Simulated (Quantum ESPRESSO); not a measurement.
The system is Cd3Pd.

```
Cd Pd
1.0
     4.20848    0.00000    0.00000
     0.00000    4.20848    0.00000
     0.00000    0.00000    4.20848
Cd Pd
3 1
Direct
  0.00483 0.50818 0.50714
  0.50483 0.00818 0.50714
  0.50483 0.50818 0.00714
  0.98551 0.97547 0.97858
```

The cell comes from a database or a generator and needn't be the stable form of this composition.

* Program: Quantum ESPRESSO 7.5
* Task: relaxation of the atoms
* Functional: LDA
* Potentials or basis: GBRV 1.5 PBEsol
* Cutoff: 612 eV
* Density cutoff: 4898 eV
* k mesh: 3 × 3 × 3
* Occupations: fermi-dirac, width 0.2 eV
* Spin: no spin polarisation

At the start: volume 18.63 Å³/atom.

**Question.** Where does the relaxation end?

**Answer.** Over 5 steps the energy falls by 10.6 meV/atom; space group Pm-3m (No. 221, to 0.05 Å).

Step by step:
```csv
step,energy change (eV),largest force (eV/Å)
1,0.0000,0.4643
2,-0.0251,0.2544
3,-0.0374,0.1003
4,-0.0419,0.0500
5,-0.0425,0.0147
```

Final structure:
```
CELL_PARAMETERS angstrom
4.20848 0.00000 0.00000
0.00000 4.20848 0.00000
0.00000 0.00000 4.20848
ATOMIC_POSITIONS crystal
Cd 0.00018 0.49960 0.49958
Cd 0.49988 0.00037 0.49997
Cd 0.49979 0.49990 0.00030
Pd 0.00015 0.00013 0.00015
```

Caveat: the k mesh is coarse (spacing up to 0.50 Å⁻¹), so the values aren't converged; the potentials were made for another functional, which shifts forces and pressure.

Time and hardware: the LDA relaxation behind this (4 atoms in its input) took 90 s on one thread of AMD EPYC 9R45 (Zen 5). The host was shared, so the time is rough.
